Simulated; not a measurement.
**Sr2AlSbO6: densities and their differences**

Aim: see in Sr2AlSbO6 how the density differs from that of free atoms, which states sit where, where a hole goes, how compression changes the bonding charge and how charge passes between sublattices. The geometry is as listed and is not relaxed.

Computed with an electronic-structure code (DFT PBEsol, scalar-relativistic, plane waves, PAW, unless a step's input says otherwise).

## Step 1: The starting structure

The structure is cubic, space group Fm-3m (No. 225). The conventional cell has a = 7.857 Å, b = 7.857 Å, c = 7.857 Å, α = 90.00°, β = 90.00°, γ = 90.00°. Sr (site symmetry -43m) has 12 O at 2.78 Å as nearest neighbours. Around Al (site symmetry m-3m) lie 6 O at 1.93 Å. Around Sb (site symmetry m-3m) lie 6 O at 2.00 Å. O (site symmetry 4mm) is surrounded by 1 Al at 1.93 Å and 1 Sb at 2.00 Å and 4 Sr at 2.78 Å.

As a file:

```cif
data_structure
_symmetry_space_group_name_H-M 'P 1'
_symmetry_Int_Tables_number 1
_cell_length_a 5.5559
_cell_length_b 5.5559
_cell_length_c 5.5559
_cell_angle_alpha 60.000
_cell_angle_beta 60.000
_cell_angle_gamma 60.000
_cell_volume 121.27
loop_
_atom_site_label
_atom_site_type_symbol
_atom_site_fract_x
_atom_site_fract_y
_atom_site_fract_z
_atom_site_occupancy
Sr1 Sr 0.25000 0.25000 0.25000 1
Sr2 Sr 0.75000 0.75000 0.75000 1
Al1 Al 0.00000 0.00000 0.00000 1
Sb1 Sb 0.50000 0.50000 0.50000 1
O1 O 0.75392 0.24608 0.24608 1
O2 O 0.24608 0.75392 0.75392 1
O3 O 0.24608 0.75392 0.24608 1
O4 O 0.75392 0.24608 0.75392 1
O5 O 0.24608 0.24608 0.75392 1
O6 O 0.75392 0.75392 0.24608 1
```

The structure comes from the Materials Project (structure only).

## Step 2: Self-consistent density

File input.yaml:

```yaml
crystal:
  lattice:
    - [0.0, 3.928638, 3.928638]
    - [3.928638, 0.0, 3.928638]
    - [3.928638, 3.928638, 0.0]
  atoms:
    - { symbol: Sr, position: [0.25, 0.25, 0.25] }
    - { symbol: Sr, position: [0.75, 0.75, 0.75] }
    - { symbol: Al, position: [0.0, 0.0, 0.0] }
    - { symbol: Sb, position: [0.5, 0.5, 0.5] }
    - { symbol: O, position: [0.753917, 0.246083, 0.246083] }
    - { symbol: O, position: [0.246083, 0.753917, 0.753917] }
    - { symbol: O, position: [0.246083, 0.753917, 0.246083] }
    - { symbol: O, position: [0.753917, 0.246083, 0.753917] }
    - { symbol: O, position: [0.246083, 0.246083, 0.753917] }
    - { symbol: O, position: [0.753917, 0.753917, 0.246083] }
basis:
  ecutwfc: 420
  fft_grid_basis: typed
kpoints:
  mp_grid: { grid: [6, 6, 6] }
hamiltonian:
  xc: pbesol
  pseudopotentials: { kind: paw }
scf:
  occupations: { method: gaussian, width: 0.05 }
output:
  forces: true
  stress: true
  eigenvalues: true
  bader: true
  write_density: true
  volumetric_format: npy
  elf: true
```

Launch:

```sh
$ dft run input.yaml --threads 2 --pin off --max-ram 4096MiB --backend cpu --events-out ev --progress --plain --runs-dir out
```

Log, shortened:

```text
Warning: RAYON_NUM_THREADS=2 ignored (pool sized by the plan → 2); use --threads N
[...]
Pseudopotentials: kind: paw
Pseudopotential: Sr, paw, valence charge 10, recommended cutoff 420 eV (normal), Sr.paw
Pseudopotential: Al, paw, valence charge 3, recommended cutoff 420 eV (normal), Al.paw
Pseudopotential: Sb, paw, valence charge 15, recommended cutoff 420 eV (normal), Sb.paw
Pseudopotential: O, paw, valence charge 6, recommended cutoff 420 eV (normal), O.paw
Functional definition: PBEsol
[...]
Crystal: 10 atoms, lattice volume = 121.271 Å³
Basis set: ecut = 420 eV, 2421 PW (Γ), exchange–correlation on 80×80×80 points (8 copies of the dense FFT grid, shifted against one another)
[...]
  atom   7  O     -0.00000000     0.08914575    -0.00000000
  atom   8  O      0.00000000    -0.08914575     0.00000000
[...]
--- Stress (GPa, compression-positive) ---
       -5.549414       0.000000      -0.000000
        0.000000      -5.549414       0.000000
       -0.000000       0.000000      -5.549414
  P = ⅓ Tr σ = -5.5494 GPa (-55.494 kbar)
--- Band table (eV; the first three rows and the last of 16) ---
[...]
--- Bader charges: 10 sites ---
  site symbol  charge [e]  shift [e]
     0     Sr      1.5789     0.0000
     1     Sr      1.5789     0.0000
     2     Al      2.5596     0.0014
     3     Sb      2.8789     0.0157
     4      O     -1.4327     0.0024
     5      O     -1.4327     0.0024
     6      O     -1.4327     0.0024
     7      O     -1.4327     0.0024
     8      O     -1.4327     0.0024
     9      O     -1.4327     0.0024
  estimated error of the sums over rays = 5.8e-4 e
```

It took 54 s on 2 threads of Arm Neoverse N1, shared host; peak memory 0.45 GiB.

## Step 3: The fields of the base run


Density in a lattice plane of the grid's cell (edges 7.86 and 7.86 Å, at 0.000 of the third edge), which holds Al and Sb and O.

Values in e/Å³, 12 rows by 12 columns:
```
 0.19  0.18  0.52  1.58  0.50  0.65  2.71  0.65  0.50  1.58  0.52  0.18
 1.80  0.52  0.10  0.10  0.10  0.50  1.49  0.50  0.10  0.10  0.10  0.52
 7.36  1.58  0.10  0.04  0.10  1.58  7.36  1.58  0.10  0.04  0.10  1.58
 1.49  0.50  0.10  0.10  0.10  0.52  1.80  0.52  0.10  0.10  0.10  0.50
 2.71  0.65  0.50  1.58  0.52  0.18  0.19  0.18  0.52  1.58  0.50  0.65
23.50  2.71  1.49  7.36  1.80  0.19  0.05  0.19  1.80  7.36  1.49  2.71
 2.71  0.65  0.50  1.58  0.52  0.18  0.19  0.18  0.52  1.58  0.50  0.65
 1.49  0.50  0.10  0.10  0.10  0.52  1.80  0.52  0.10  0.10  0.10  0.50
 7.36  1.58  0.10  0.04  0.10  1.58  7.36  1.58  0.10  0.04  0.10  1.58
 1.80  0.52  0.10  0.10  0.10  0.50  1.49  0.50  0.10  0.10  0.10  0.52
 0.19  0.18  0.52  1.58  0.50  0.65  2.71  0.65  0.50  1.58  0.52  0.18
 0.05  0.19  1.80  7.36  1.49  2.71 23.50  2.71  1.49  7.36  1.80  0.19
```
Columns run along the first of these edges and rows up along the second, over one cell in 12 and 12 even steps from the bottom left corner. Atoms in the plane (fractional): Al at (0.00, 0.00), Al at (0.50, 0.50), Sb at (0.00, 0.50), Sb at (0.50, 0.00), O at (0.25, 0.00), O at (0.75, 0.50), O at (0.25, 0.50), O at (0.75, 0.00), O at (0.00, 0.25), O at (0.50, 0.75), O at (0.00, 0.75), O at (0.50, 0.25).

ELF in the same plane.

Values, 12 rows by 12 columns:
```
0.26 0.13 0.64 0.83 0.53 0.21 0.14 0.21 0.53 0.83 0.64 0.13
0.83 0.64 0.06 0.18 0.07 0.53 0.76 0.53 0.07 0.18 0.06 0.64
0.27 0.83 0.18 0.02 0.18 0.83 0.27 0.83 0.18 0.02 0.18 0.83
0.76 0.53 0.07 0.18 0.06 0.64 0.83 0.64 0.06 0.18 0.07 0.53
0.14 0.21 0.53 0.83 0.64 0.13 0.26 0.13 0.64 0.83 0.53 0.21
0.00 0.14 0.76 0.27 0.83 0.26 0.01 0.26 0.83 0.27 0.76 0.14
0.14 0.21 0.53 0.83 0.64 0.13 0.26 0.13 0.64 0.83 0.53 0.21
0.76 0.53 0.07 0.18 0.06 0.64 0.83 0.64 0.06 0.18 0.07 0.53
0.27 0.83 0.18 0.02 0.18 0.83 0.27 0.83 0.18 0.02 0.18 0.83
0.83 0.64 0.06 0.18 0.07 0.53 0.76 0.53 0.07 0.18 0.06 0.64
0.26 0.13 0.64 0.83 0.53 0.21 0.14 0.21 0.53 0.83 0.64 0.13
0.01 0.26 0.83 0.27 0.76 0.14 0.00 0.14 0.76 0.27 0.83 0.26
```
Columns run along the first of these edges and rows up along the second, over one cell in 12 and 12 even steps from the bottom left corner. Atoms in the plane (fractional): Al at (0.00, 0.00), Al at (0.50, 0.50), Sb at (0.00, 0.50), Sb at (0.50, 0.00), O at (0.25, 0.00), O at (0.75, 0.50), O at (0.25, 0.50), O at (0.75, 0.00), O at (0.00, 0.25), O at (0.50, 0.75), O at (0.00, 0.75), O at (0.50, 0.25).

Both are smooth fields of the valence electrons: close to the nuclei they are not physical.

The highest ELF values outside the cores: 0.84 beside O, off the lines to its neighbours, 0.6 Å from O; 0.83 in the shell around O, 0.6 Å from O.

The reference for the deformation density is the superposition of neutral spherical atoms (taken from a run stopped after its first cycle, not shown).

Deformation density: the crystal less neutral atoms. These are valence pseudo-densities (PAW): inside the atomic spheres they are not the true ones.

Deformation density in a lattice plane of the grid's cell (edges 5.56 and 5.56 Å, at 0.246 of the third edge), which holds Sr and O.

Ten even steps from ' ' (-117.65 × 10⁻³ e/Å³) to '@' (243.50 × 10⁻³ e/Å³):
```
::----========--::::::::----======----::........
::--==++****++==--::::::--==++******++==::......
::--++****%%%%**++--::::::==++**%%%%****++--::..
::--++**++++%%%%**++--::::--++**%%%%++==**++--::
::::==****++::::++**==::..::==**++::::++****==--
::::--==**@@%%----**++--....::==**==::##@@##++--
--::::--==**####****++--..  ..::==****##%%##++==
--::::::--==++****++==--..      ::--++++****++==
--::::::::----======--::..        ..::--======--
--::::::::::--------::::..............::::------
::------------::::::::::::::--------::::::::::::
::--------------::::::::::--==++****++==--::::::
::--------::------::::::--==++****++****++----::
::------::....::------::--==++****..::##**++==--
----------..  ..::----------==**%%**::**@@**++--
--::::----::....::------::----++**%%++==%%##++==
--::::::----------------::::----==**********++==
--::::::::--------------::::::::--==++****++==--
::::::::::::------------::::::::::::----====----
::::::--------::::::::::--------::::::::::::::::
```
Columns run along the first of these edges and rows up along the second, over one cell in 24 and 20 even steps from the bottom left corner. Atoms in the plane (fractional): Sr at (0.25, 0.25), O at (0.75, 0.25), O at (0.75, 0.75), O at (0.25, 0.75).

- Al–O (1.93 Å): Δρ is +0.06 e/Å³ at the midpoint.
- O–Sb (2.00 Å): Δρ is +0.02 e/Å³ at the midpoint: little charge gathers at the midpoint.
- O–Sr (2.78 Å): Δρ is −0.006 e/Å³ at the midpoint, with little build-up between the atoms.
- The rearranged charge, half the integral of |Δρ|, is about 0.26 e an atom.
- Bader charges: Sr +1.58, Al +2.56, Sb +2.88 and O −1.43 e.

*Does the calculation give a gap?*

It is gapped, with a Kohn–Sham gap of 1.9 eV on the k-point mesh.

## Step 4: Densities by energy window

The windows are set from the levels of the base run, in eV from its Fermi level.

Changes to input.yaml since step 2:

```diff
@@ -26,9 +26,28 @@
   occupations: { method: gaussian, width: 0.05 }
+  n_extra_bands: 10
 output:
   forces: true
-  stress: true
+  stress: false
   eigenvalues: true
-  bader: true
-  write_density: true
+  bader: false
+  write_density: false
   volumetric_format: npy
-  elf: true
+  band_densities:
+    - { e_range: [-1.53, -0.92] }
+    - { e_range: [0.92, 1.53] }
+    - { e_range: [-7.83, -5.52] }
+    - { e_range: [-5.52, -3.22] }
+    - { e_range: [0.9, 3.68] }
+    - { e_range: [-7.84, -0.9] }
+    - { e_range: [-10.73, -8.94] }
+  dos:
+    e_range: [-30, 8]
+    de: 0.02
+    method: { smearing: { sigma: 0.03, scheme: gaussian } }
+    projected: { site_lists: { Al: [Al], O: [O], Sb: [Sb], Sr: [Sr] } }
+checkpoint:
+  read: start.run
+  write: ck
+  compress: false
+  write_wavefunctions: false
+  write_every: 100000
```

Launch:

```sh
$ dft run input.yaml --threads 2 --pin off --max-ram 4096MiB --backend cpu --events-out ev --progress --plain --runs-dir out
```

Log, shortened:

```text
Warning: RAYON_NUM_THREADS=2 ignored (pool sized by the plan → 2); use --threads N
scf.n_extra_bands = 10 over 37 filled bands (N_el = 74.0): the run solves 47 bands
[...]
[... 4 set-up lines as earlier in the session ...]
[...]
  e_range: [0.92, 1.53]                         0.083333             6.8e-5           0
  e_range: [-7.83, -5.52]                       5.259259             1.4e-6           0
  e_range: [-5.52, -3.22]                      10.203704             1.5e-6           0
  e_range: [0.9, 3.68]                          2.000000             1.8e-4           0
  e_range: [-7.84, -0.9]                       34.000000             2.2e-6           0
  e_range: [-10.73, -8.94]                      2.000000             6.1e-7           0
```

Wall time 6.9 s (2 threads of Arm Neoverse N1, shared host); peak memory 0.43 GiB.

| window (eV from the valence-band maximum) | what it holds | electrons a cell | main Löwdin character |
| --- | --- | --- | --- |
| −9.8 to −8.0 eV | a separate group of bands | 2.00 | O 2p (50 %), Sb 5s (30 %) and O 2s (15 %) |
| −6.9 to 0.0 eV | the whole upper valence band | 34.00 | O 2p (90 %) |
| −6.9 to −4.6 eV | the lower third of the upper valence band | 5.26 | O 2p (70 %) and Sb 5p (15 %) |
| −4.6 to −2.3 eV | the middle third of the upper valence band | 10.20 | O 2p (90 %) |
| −0.6 to 0.0 eV | the top of the valence band | 2.39 | O 2p (over 95 %) |
| +1.8 to +4.6 eV | a separate group of bands | 2.00 | Sb 5s (40 %), O 2p (40 %) and O 2s (10 %) |
| +1.9 to +2.5 eV | the bottom of the conduction band | 0.08 | Sb 5s (35 %), O 2p (25 %) and O 2s (20 %) |

Density of the top of the valence band, scaled to one electron a cell, in a lattice plane of the grid's cell (edges 5.56 and 5.56 Å, at 0.246 of the third edge), which holds Sr and O.

Ten even steps from '0' (0.01 × 10⁻³ per Å³) to '9' (201.01 × 10⁻³ per Å³):
```
000000000000000000000000
000011100000000111000000
000135420000001245210000
000137962000000269621000
000137863100000126873100
000026963100000002597300
000002442100000000244210
000000111000000000001100
000000000000000000000000
000000000000000000000000
000000000000000000000000
000000000000000000000000
000000000000000122210000
000000000000001255552000
000000000000000258896200
000000000000000025666310
000000000000000001222100
000000000000000000000000
000000000000000000000000
000000000000000000000000
```
Columns run along the first of these edges and rows up along the second, over one cell in 24 and 20 even steps from the bottom left corner. Atoms in the plane (fractional): Sr at (0.25, 0.25), O at (0.75, 0.25), O at (0.75, 0.75), O at (0.25, 0.75).

Löwdin projections on the PAW files' atomic orbitals give O 2p (over 95 %). In space (atomic cells sized by Bader volumes) the density divides as O over 95 %, Sr little, Sb little and Al little. It nearly vanishes midway along Al–O contacts. It nearly vanishes midway along O–Sb contacts. The states are tightly held on the atoms.

(Part 1 of 2 ends here.)
